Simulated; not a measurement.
# The series with 4 electrons, Au⁷⁵⁺ to Bk⁹³⁺

Aim: how levels and radii change as the nucleus grows at a fixed number of electrons, all in [He] 2s2.

Program: a radial shooting solver on a logarithmic mesh, Libxc functionals. Level of theory: scalar-relativistic Kohn-Sham, SCAN, spin-unpolarised, spherical densities, finite nucleus. These are calculated values, not measurements, unless marked.

1 further run of the same task is left out (it didn't finish).

## Step 1: Starting point

| Item | Value |
| --- | --- |
| electrons | 4 |
| ions | Au⁷⁵⁺, Tl⁷⁷⁺, Bi⁷⁹⁺, At⁸¹⁺, Fr⁸³⁺, Ac⁸⁵⁺, Pa⁸⁷⁺, Np⁸⁹⁺, Bk⁹³⁺ |
| configuration | [He] 2s2 |

The outer shells:

[He] 2s2
```
[He] core
2s [↑↓]
```

## Step 2: Au⁷⁵⁺

The run's settings:

```text
Z 79
configuration [He] 2s2 2p0 3s0
relativity scalar-relativistic
functional scan,scan
spin unpolarised
nucleus finite rms 5.4371 fm
c 137.035999084
```

## Step 3: Tl⁷⁷⁺

The run's settings:

```text
Z 81
configuration [He] 2s2 2p0 3s0
relativity scalar-relativistic
functional scan,scan
spin unpolarised
nucleus finite rms 5.4759 fm
c 137.035999084
```

## Step 4: Bi⁷⁹⁺

The run's settings:

```text
Z 83
configuration [He] 2s2 2p0 3s0
relativity scalar-relativistic
functional scan,scan
spin unpolarised
nucleus finite rms 5.5211 fm
c 137.035999084
```

## Step 5: At⁸¹⁺

The run's settings:

```text
Z 85
configuration [He] 2s2 2p0 3s0
relativity scalar-relativistic
functional scan,scan
spin unpolarised
nucleus finite rms 5.5391 fm
c 137.035999084
```

## Step 6: Fr⁸³⁺

The run's settings:

```text
Z 87
configuration [He] 2s2 2p0 3s0
relativity scalar-relativistic
functional scan,scan
spin unpolarised
nucleus finite rms 5.6951 fm
c 137.035999084
```

## Step 7: Ac⁸⁵⁺

The run's settings:

```text
Z 89
configuration [He] 2s2 2p0 3s0
relativity scalar-relativistic
functional scan,scan
spin unpolarised
nucleus finite rms 5.6697 fm
c 137.035999084
```

## Step 8: Pa⁸⁷⁺

The run's settings:

```text
Z 91
configuration [He] 2s2 2p0 3s0
relativity scalar-relativistic
functional scan,scan
spin unpolarised
nucleus finite rms 5.6995 fm
c 137.035999084
```

## Step 9: Np⁸⁹⁺

The run's settings:

```text
Z 93
configuration [He] 2s2 2p0 3s0
relativity scalar-relativistic
functional scan,scan
spin unpolarised
nucleus finite rms 5.7436 fm
c 137.035999084
```

## Step 10: Bk⁹³⁺

The run's settings:

```text
Z 97
configuration [He] 2s2 2p0 3s0
relativity scalar-relativistic
functional scan,scan
spin unpolarised
nucleus finite rms 5.8153 fm
c 137.035999084
```

**Question.** What will these runs give? Wanted: for each run, ion; E; ε(1s); ε(2s); ε(2p, empty); ε(3s, empty); <r>(2s).

The runs gave:

```tsv
ion	E (hartree)	ε(1s) (eV)	ε(2s) (eV)	ε(2p, empty) (eV)	ε(3s, empty) (eV)	<r>(2s) (bohr)
Au⁷⁵⁺	-8480.5468	-90377	-22433	-20667	-9442.2	0.06834
Tl⁷⁷⁺	-8972.3078	-95624	-23788	-21818	-10005.0	0.06612
Bi⁷⁹⁺	-9483.2631	-101074	-25199	-23005	-10589.7	0.06399
At⁸¹⁺	-10014.2568	-106734	-26669	-24228	-11197.2	0.06195
Fr⁸³⁺	-10565.7338	-112608	-28202	-25487	-11828.2	0.05998
Ac⁸⁵⁺	-11139.4152	-118716	-29800	-26784	-12484.0	0.05809
Pa⁸⁷⁺	-11735.7142	-125059	-31467	-28118	-13165.4	0.05626
Np⁸⁹⁺	-12355.8136	-131651	-33206	-29489	-13873.6	0.05450
Bk⁹³⁺	-13672.5852	-145630	-36918	-32349	-15375.7	0.05114
```

Between Au⁷⁵⁺ and Bk⁹³⁺, 2s binds 1.65 times more strongly and its mean radius falls by a factor 1.34. The order of these tabulated levels, which need not hold every outer shell, does not change along the series. The configuration is held, so it need not be the ground state of every ion.

Run times: 9 timed runs behind this needed 0.04 s of wall time each, on one thread (processor not recorded).
